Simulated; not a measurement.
# Ta2Si (I4/mcm): how the settings move a calculation

How sensitive is a calculation of Ta2Si (I4/mcm) to its settings? A reference run comes first, then three runs with altered input.

Method: reference: DFT PBE, scalar-relativistic, plane waves, PAW.

2 further runs of the same task are left out: 1 that didn't finish, 1 set aside as unsound or not needed. Runs told in other sessions of the task aren't counted.

**1. Starting point**

It takes space group I4/mcm (No. 140, tetragonal). The conventional cell has a = 6.176 Å, b = 6.176 Å, c = 5.047 Å, α = 90.00°, β = 90.00°, γ = 90.00°. Si (site symmetry 422) is surrounded by 2 Si at 2.52 Å and 8 Ta at 2.63 Å. Ta (site symmetry m2m) is surrounded by 4 Si at 2.63 Å and 3 Ta at 2.86 to 2.94 Å.

As a file:

```
Si Ta
1.0
    -3.08776    3.08776    2.52364
     3.08776   -3.08776    2.52364
     3.08776    3.08776   -2.52364
Si Ta
2 4
Cartesian
  0.0000 0.0000 1.2618
  0.0000 0.0000 3.7855
  2.0775 1.0103 2.5236
  -1.0103 2.0775 2.5236
  1.0103 2.0775 0.0000
  4.0980 1.0103 0.0000
```

**2. Reference**

input.yaml

```yaml
crystal:
  lattice:
    - [-3.0877628585, 3.0877628585, 2.5236411492]
    - [3.0877628585, -3.0877628585, 2.5236411492]
    - [3.0877628585, 3.0877628585, -2.5236411492]
  atoms:
    - { symbol: Si, position: [0.25, 0.25, 0.0] }
    - { symbol: Si, position: [0.75, 0.75, 0.0] }
    - { symbol: Ta, position: [0.66359321, 0.83640679, 0.5] }
    - { symbol: Ta, position: [0.83640679, 0.33640679, 0.17281358] }
    - { symbol: Ta, position: [0.33640679, 0.16359321, 0.5] }
    - { symbol: Ta, position: [0.16359321, 0.66359321, 0.82718642] }
basis:
  ecutwfc: 420
  ecutrho_ratio: 4
kpoints:
  mp_grid: { grid: [6, 6, 6] }
hamiltonian:
  xc: pbe
scf:
  occupations: { method: gaussian, width: 0.05 }
output:
  forces: true
  stress: true
  eigenvalues: true
relax:
  f_tol: 0.015
  max_steps: 40
  cell: { stress_tol: 0.15, fix: [volume] }
```

Run with:

```sh
$ dft run input.yaml --threads 4 --pin off --max-ram 8192MiB --backend cpu --events-out ev --progress --plain --runs-dir out
```

Excerpt of the output:

```text
[...]
Basis set: ecut = 420 eV, 1945 PW (Γ), exchange–correlation on 72×72×72 points (8 copies of the dense FFT grid, shifted against one another)
[...]
k-points: 30 of 216
[...]
SCF iter   1: F=—  HF=-41003.988604 eV  |F-HF|=—  |Δ(HF+E_count)|=         —  Δρ=3.29e-3  dr2=6.86e-3  ethr=1.77e-3  ⟨swp⟩=6.1  Hψ=4667  notcnv=0
preconditioner: auto → Kerker (q_TF=auto, 2.522 Å⁻¹)  [metal: Δε(μ)=0.035 eV  Ē_g=5.463 eV  σ=0.050 eV  W_gap=0.36  n_scr=18 (ndim 8)  ℏωp=20.0 eV  f_vac=0.000  D(μ)=1.89/eV (n_scr^D=12)]
SCF iter   2: F=—  HF=-41003.987968 eV  |F-HF|=—  |Δ(HF+E_count)|=   6.37e-4  Δρ=1.98e-3  dr2=2.76e-3  ethr=1.14e-5  ⟨swp⟩=2.1  Hψ=1840  notcnv=0
[...]
relax step   1: F+E_penalty+E_count = -41003.98770267 eV  Δ(F+E_penalty+E_count) = +0.000e0 eV  max|allowed force component| = 5.793e-2 eV/Å  Δτ_max = 0.0000 Å  P = +2.810 GPa  Ω = 96.244 Å³  fix = [volume]  reactions: volume +2.810 GPa  (6 SCF iters, dr2 thre
Basis set: ecut = 420 eV, 1913 PW (Γ), exchange–correlation on 72×72×72 points (8 copies of the dense FFT grid, shifted against one another)
[...]
relax step   2: F+E_penalty+E_count = -41003.98334159 eV  Δ(F+E_penalty+E_count) = +4.361e-3 eV  max|allowed force component| = 1.914e-1 eV/Å  Δτ_max = 0.0162 Å  P = +2.666 GPa  Ω = 96.244 Å³  energy of the carried Pulay correction = -5.496e-18 eV  fix = [volu
[...]
relax step   3: F+E_penalty+E_count = -41003.99061021 eV  Δ(F+E_penalty+E_count) = -2.908e-3 eV  max|allowed force component| = 1.357e-2 eV/Å  Δτ_max = 0.0026 Å  P = +2.787 GPa  Ω = 96.244 Å³  energy of the carried Pulay correction = +2.198e-17 eV  fix = [volu
Basis set: ecut = 420 eV, 1937 PW (Γ), exchange–correlation on 72×72×72 points (8 copies of the dense FFT grid, shifted against one another)
[...]
relax step   4: F+E_penalty+E_count = -41003.99086440 eV  Δ(F+E_penalty+E_count) = -2.542e-4 eV  max|allowed force component| = 1.690e-3 eV/Å  Δτ_max = 0.0007 Å  P = +2.788 GPa  Ω = 96.244 Å³  fix = [volume]  reactions: volume +2.788 GPa  (3 SCF iters, dr2 thr
[...]
SCF iter   3: F=—  HF=-41003.990856 eV  |F-HF|=—  |Δ(HF+E_count)|=   3.56e-6  Δρ=2.94e-6  dr2=3.73e-9  ethr=2.48e-10  ⟨swp⟩=2.3  Hψ=1312  notcnv=0
SCF iter   4: F=-41003.990856 eV  HF=-41003.990856 eV  |F-HF|=2.55e-9  |Δ(HF+E_count)|=   5.58e-9  Δρ=1.42e-6  dr2=4.12e-10  ethr=1.00e-12  ⟨swp⟩=6.4  Hψ=4393  notcnv=0
[...]
relax step   5: F+E_penalty+E_count = -41003.99085578 eV  Δ(F+E_penalty+E_count) = +8.621e-6 eV  max|allowed force component| = 1.611e-3 eV/Å  Δτ_max = 0.0000 Å  P = +2.788 GPa  Ω = 96.244 Å³  fix = [volume]  reactions: volume +2.788 GPa  stress off target by 
[...]
SCF converged after 4 iterations
Free energy (F): -41003.990856 eV
[...]
E sigma→0 (E₀):  -41003.989827 eV
[...]
Fermi energy:    17.531689 eV
[...]
  P = ⅓ Tr σ = 2.7880 GPa (27.880 kbar)
[...]
--- Relaxed structure (4 steps of the walk, 3 accepted, 1 SCFs on fresh bases) ---
[...]
```

It took 9.5 s on 4 threads of Arm Neoverse V1, shared host; peak memory 0.47 GiB.

**3. Variant: mp_grid.shift [0.5, 0.5, 0.5], xc revpbe, pseudopotentials.kind paw, pseudopotentials.source jth**

input.yaml

```yaml
crystal:
  lattice:
    - [-3.079800984186, 3.079800984186, 2.53670620487]
    - [3.079800984186, -3.079800984186, 2.53670620487]
    - [3.079800984186, 3.079800984186, -2.53670620487]
  atoms:
    - { symbol: Si, position: [0.25, 0.25, -7.315181344945e-21] }
    - { symbol: Si, position: [0.75, 0.75, -7.315181344945e-21] }
    - { symbol: Ta, position: [0.6632129317606, 0.8367870682394, 0.5] }
    - { symbol: Ta, position: [0.8367870682394, 0.3367870682394, 0.1735741364788] }
    - { symbol: Ta, position: [0.3367870682394, 0.1632129317606, 0.5] }
    - { symbol: Ta, position: [0.1632129317606, 0.6632129317606, 0.8264258635212] }
basis:
  ecutwfc: 420
  ecutrho_ratio: 4
kpoints:
  mp_grid: { grid: [6, 6, 6], shift: [0.5, 0.5, 0.5] }
hamiltonian:
  xc: revpbe
  pseudopotentials: { kind: paw, source: jth }
scf:
  occupations: { method: gaussian, width: 0.05 }
output:
  forces: true
  stress: true
  write_density: true
  write_potential: true
  elf: true
  volumetric_format: npy
```

Run with:

```sh
$ dft run input.yaml --threads 4 --pin off --max-ram 8192MiB --backend cpu --events-out ev --progress --plain --runs-dir out
```

The program printed, cut to the lines that bear on the results:

```text
Warning: basis.ecutwfc = 420 eV is below the records' recommended 1290 eV, and the density's cutoff is lower with it unless basis.ecutrho_ratio is high enough to keep the records' density cutoff: compare with a run at a higher cutoff
Warning: basis.ecutrho_ratio = 4 (ecutrho = 1680 eV) is below the records' recommended 5160 eV
Warning: <dir> the checks of this Si dataset prove no rule for summing its radial tables, as where they were carried onto another mesh than they were made on, and Gregory's rule is taken, under which a leading mesh point left out moves its sums only by what lay on the interval it spanned. [...]
Warning: <dir> the checks of this Ta dataset prove no rule for summing its radial tables, as where they were carried onto another mesh than they were made on, and Gregory's rule is taken, under which a leading mesh point left out moves its sums only by what lay on the interval it spanned. [...]
Warning: RAYON_NUM_THREADS=4 ignored (pool sized by the plan → 4); use --threads N
[...]
Pseudopotentials: kind: paw
Pseudopotential: Si, paw, valence charge 4, recommended cutoff 390 eV (normal), Si.paw
Pseudopotential: Ta, paw, valence charge 13, recommended cutoff 1290 eV (normal), Ta.paw
Functional definition: revPBE
[...]
Crystal: 6 atoms, lattice volume = 96.244 Å³
Basis set: ecut = 420 eV, 1937 PW (Γ), exchange–correlation on 72×72×72 points (8 copies of the dense FFT grid, shifted against one another)
Bands: 36, of which v1, the nominal top of the filled ones, is band 30 counted from 1 (29 counted from 0)
Symmetry: 16 space group operations
Space group: I4/mcm (ITA 140), of the structure as read, at distance tolerance 4.6e-5 Å
k-points: 28 of 216
[...]
SCF iter   1: F=—  HF=-40887.704175 eV  |F-HF|=—  |Δ(HF+E_count)|=         —  Δρ=4.35e-2  dr2=2.08e0  ethr=3.10e-3  ⟨swp⟩=6.7  Hψ=5193  notcnv=0
[...]
SCF iter   8: F=-40887.025980 eV  HF=-40887.025980 eV  |F-HF|=3.17e-8  |Δ(HF+E_count)|=   4.02e-7  Δρ=2.16e-6  dr2=4.83e-9  ethr=1.67e-10  ⟨swp⟩=12.1  Hψ=9392  notcnv=0
[...]
SCF converged after 8 iterations
Free energy (F): -40887.025980 eV
[...]
E sigma→0 (E₀):  -40887.022242 eV
Entropy (-TS):   -0.007476 eV (-1.246 meV/atom)
Fermi energy:    17.432394 eV
[...]
--- Forces (eV/Å), atoms counted from 1 ---
  atom   1  Si     0.00000000    -0.00000000     0.00000000
  atom   2  Si     0.00000000     0.00000000     0.00000000
  atom   3  Ta    -0.03729488     0.03729488     0.00000000
  atom   4  Ta    -0.03729488    -0.03729488     0.00000000
  atom   5  Ta     0.03729488    -0.03729488     0.00000000
  atom   6  Ta     0.03729488     0.03729488     0.00000000
[...]
--- Stress (GPa, compression-positive) ---
        5.203293      -0.000000      -0.000000
       -0.000000       5.203293       0.000000
       -0.000000      -0.000000       5.012054
  P = ⅓ Tr σ = 5.1395 GPa (51.395 kbar)
--- Band table (eV; the first three rows and the last of 28) ---
[...]
```

Run time: 3.1 s. Hardware: 4 threads of Arm Neoverse V1, shared host; peak memory 0.41 GiB.

Total energies don't compare across a change of functional and potentials; the pressure goes from 2.8 to 5.1 GPa and the largest force goes from 0.00 to 0.05 eV/Å. The k-point mesh changed too. The cutoff is far under what these potentials recommend, so these values carry a basis error that can be large.

**4. Changing settings: dispersion d4, mixing.algorithm anderson, mixing.beta 0.05**

input.yaml

```yaml
crystal:
  lattice:
    - [-3.079800984186, 3.079800984186, 2.53670620487]
    - [3.079800984186, -3.079800984186, 2.53670620487]
    - [3.079800984186, 3.079800984186, -2.53670620487]
  atoms:
    - { symbol: Si, position: [0.25, 0.25, -7.315181344945e-21] }
    - { symbol: Si, position: [0.75, 0.75, -7.315181344945e-21] }
    - { symbol: Ta, position: [0.6632129317606, 0.8367870682394, 0.5] }
    - { symbol: Ta, position: [0.8367870682394, 0.3367870682394, 0.1735741364788] }
    - { symbol: Ta, position: [0.3367870682394, 0.1632129317606, 0.5] }
    - { symbol: Ta, position: [0.1632129317606, 0.6632129317606, 0.8264258635212] }
basis:
  ecutwfc: 420
  ecutrho_ratio: 4
kpoints:
  mp_grid: { grid: [6, 6, 6] }
hamiltonian:
  xc: pbe
  dispersion: d4
scf:
  occupations: { method: gaussian, width: 0.05 }
  mixing: { algorithm: anderson, beta: 0.05 }
output:
  forces: true
  stress: true
  write_density: true
  write_potential: true
  elf: true
  volumetric_format: npy
```

Run with:

```sh
$ dft run input.yaml --threads 4 --pin off --max-ram 8192MiB --backend cpu --events-out ev --progress --plain --runs-dir out
```

The program printed, cut to the lines that bear on the results:

```text
Warning: RAYON_NUM_THREADS=4 ignored (pool sized by the plan → 4); use --threads N
[...]
Pseudopotentials: kind: paw
Pseudopotential: Si, paw, valence charge 4, recommended cutoff 420 eV (normal), Si.paw
Pseudopotential: Ta, paw, valence charge 13, recommended cutoff 420 eV (normal), Ta.paw
Functional definition: PBE
[...]
Crystal: 6 atoms, lattice volume = 96.244 Å³
Basis set: ecut = 420 eV, 1937 PW (Γ), exchange–correlation on 72×72×72 points (8 copies of the dense FFT grid, shifted against one another)
Bands: 36, of which v1, the nominal top of the filled ones, is band 30 counted from 1 (29 counted from 0)
Symmetry: 16 space group operations
Space group: I4/mcm (ITA 140), of the structure as read, at distance tolerance 4.6e-5 Å
k-points: 30 of 216
[...]
SCF iter   1: F=—  HF=-41006.179698 eV  |F-HF|=—  |Δ(HF+E_count)|=         —  Δρ=3.20e-3  dr2=6.46e-3  ethr=1.77e-3  ⟨swp⟩=6.0  Hψ=4664  notcnv=0
[...]
SCF converged after 12 iterations
Stability not checked: this state was not tested for a lower state beside it, because the mixer in use, unlike msr1, does not test its closes by its own steps (another_mixer; see scf.mixing.algorithm and scf.lower_state_search)
Free energy (F): -41006.178884 eV
[...]
E sigma→0 (E₀):  -41006.177855 eV
Entropy (-TS):   -0.002058 eV (-0.343 meV/atom)
Fermi energy:    17.531712 eV
[...]
--- Forces (eV/Å), atoms counted from 1 ---
  atom   1  Si    -0.00000000    -0.00000000     0.00000000
  atom   2  Si     0.00000000     0.00000000     0.00000000
  atom   3  Ta     0.00964333    -0.00964333    -0.00000000
  atom   4  Ta     0.00964333     0.00964333     0.00000000
  atom   5  Ta    -0.00964333     0.00964333     0.00000000
  atom   6  Ta    -0.00964333    -0.00964333     0.00000000
[...]
--- Stress (GPa, compression-positive) ---
       -0.764197       0.000000       0.000000
        0.000000      -0.764197       0.000000
       -0.000000      -0.000000      -0.759079
  P = ⅓ Tr σ = -0.7625 GPa (-7.625 kbar)
--- Band table (eV; the first three rows and the last of 30) ---
[...]
```

It took 3.4 s on 4 threads of Arm Neoverse V1, shared host; peak memory 0.45 GiB.

The energy moves by -364.7 meV/atom, nearly all of it the dispersion term itself (-364.7 meV/atom); that offset belongs to the model and is no gain or loss of stability; the pressure goes from 2.8 to -0.8 GPa.

**5. Changing settings: occupations.method tetrahedron, dr2_threshold 1.0e-06, width left out**

input.yaml

```yaml
crystal:
  lattice:
    - [-3.079800984186, 3.079800984186, 2.53670620487]
    - [3.079800984186, -3.079800984186, 2.53670620487]
    - [3.079800984186, 3.079800984186, -2.53670620487]
  atoms:
    - { symbol: Si, position: [0.25, 0.25, -7.315181344945e-21] }
    - { symbol: Si, position: [0.75, 0.75, -7.315181344945e-21] }
    - { symbol: Ta, position: [0.6632129317606, 0.8367870682394, 0.5] }
    - { symbol: Ta, position: [0.8367870682394, 0.3367870682394, 0.1735741364788] }
    - { symbol: Ta, position: [0.3367870682394, 0.1632129317606, 0.5] }
    - { symbol: Ta, position: [0.1632129317606, 0.6632129317606, 0.8264258635212] }
basis:
  ecutwfc: 420
  ecutrho_ratio: 4
kpoints:
  mp_grid: { grid: [6, 6, 6] }
hamiltonian:
  xc: pbe
scf:
  occupations: { method: tetrahedron }
  convergence: { dr2_threshold: 1.0e-06 }
output:
  forces: true
  stress: true
```

Run with:

```sh
$ dft run input.yaml --threads 4 --pin off --max-ram 8192MiB --backend cpu --events-out ev --progress --plain --runs-dir out
```

The program printed, cut to the lines that bear on the results:

```text
Warning: output.forces, output.stress, relax.cell or npt_langevin: where a Kohn–Sham band that disperses or a degenerate level is filled in part under the method tetrahedron, the forces or the stress that this run publishes need not agree with its energy (scf.occupations.method in the [...]
Warning: scf.convergence.dr2_threshold = 1e-6 eV is looser than this run's default, which is 1e-7 eV or tighter. The error in the forces grows as the threshold's square root, so leave the key out unless less accurate forces are enough
Warning: output.stress: scf.convergence.dr2_threshold = 1e-6 eV is looser than the 6e-10 eV advised for a printed stress (1e-10 eV for each atom of the cell: 6). What an SCF threshold leaves in a stress goes as its square root, and in the free energy as the threshold itself, and one [...]
Warning: RAYON_NUM_THREADS=4 ignored (pool sized by the plan → 4); use --threads N
[...]
Pseudopotentials: kind: paw
Pseudopotential: Si, paw, valence charge 4, recommended cutoff 420 eV (normal), Si.paw
Pseudopotential: Ta, paw, valence charge 13, recommended cutoff 420 eV (normal), Ta.paw
Functional definition: PBE
[...]
Crystal: 6 atoms, lattice volume = 96.244 Å³
[...]
Space group: I4/mcm (ITA 140), of the structure as read, at distance tolerance 4.6e-5 Å
k-points: 30 of 216
[...]
SCF iter   1: F=—  HF=-41003.981687 eV  |F-HF|=—  |Δ(HF+E_count)|=         —  Δρ=3.22e-3  dr2=6.63e-3  ethr=1.77e-3  ⟨swp⟩=6.3  Hψ=4689  notcnv=0
[...]
SCF iter   5: F=-41003.981145 eV  HF=-41003.981145 eV  |F-HF|=7.52e-8  |Δ(HF+E_count)|=   1.47e-5  Δρ=1.16e-5  dr2=1.48e-7  ethr=1.67e-9  ⟨swp⟩=4.6  Hψ=4697  notcnv=0
[...]
SCF converged after 5 iterations
Stability not checked: this state was not tested for a lower state beside it, because cold or Methfessel-Paxton smearing, or corrected tetrahedra, fill the levels in a way that the test cannot read (fill_not_monotonic; see scf.lower_state_search)
Free energy (F): -41003.981145 eV
[...]
E sigma→0 (E₀):  -41003.981145 eV
Entropy (-TS):   -0.000817 eV (-0.136 meV/atom)
Fermi energy:    17.600135 eV
[...]
--- Forces (eV/Å), atoms counted from 1 ---
  atom   1  Si    -0.00000000     0.00000000     0.00000000
  atom   2  Si    -0.00000000     0.00000000     0.00000000
  atom   3  Ta    -0.00750555     0.00750555    -0.00000000
  atom   4  Ta    -0.00750555    -0.00750555     0.00000000
  atom   5  Ta     0.00750555    -0.00750555    -0.00000000
  atom   6  Ta     0.00750555     0.00750555     0.00000000
[...]
--- Stress (GPa, compression-positive) ---
        2.789274      -0.000000      -0.000000
       -0.000000       2.789274      -0.000000
       -0.000000      -0.000000       2.654317
  P = ⅓ Tr σ = 2.7443 GPa (27.443 kbar)
--- Band table (eV; the first three rows and the last of 30) ---
[...]
```

It took 1.6 s on 4 threads of Arm Neoverse V1, shared host; peak memory 0.44 GiB.

Changing the smearing and convergence setting moves the energy by +1.4 meV/atom (σ→0 values).

**6. Comparison**

```
                                                                                                run     ending                                     energy change  pressure (GPa)  gap (eV)  force (eV/Å)  cycles   time
                                                                                          reference  converged                                                 0             2.8      0.00          0.00       -  9.5 s
1: mp_grid.shift [0.5, 0.5, 0.5], xc revpbe, pseudopotentials.kind paw, pseudopotentials.source jth  converged                                    not comparable             5.1      0.00          0.05       8  3.1 s
                                      2: dispersion d4, mixing.algorithm anderson, mixing.beta 0.05  converged  -364.7 meV/atom (offset of the dispersion model)            -0.8      0.00          0.01      12  3.4 s
                           3: occupations.method tetrahedron, dr2_threshold 1.0e-06, width left out  converged                               +1.4 meV/atom (σ→0)             2.7      0.00          0.01       5  1.6 s
```

Times don't compare one to one where runs were asked for different outputs or read a saved state (see the inputs); cycles may leave out searches for a lower state.

**Reading.** «occupations.method tetrahedron, dr2_threshold 1.0e-06, width left out» moves the energy by +1.4 meV/atom. Run 1 ran under the cutoff that the potentials recommend, as the log warns, so basis error is mixed into its values, and swamps them where the cutoff is far short.
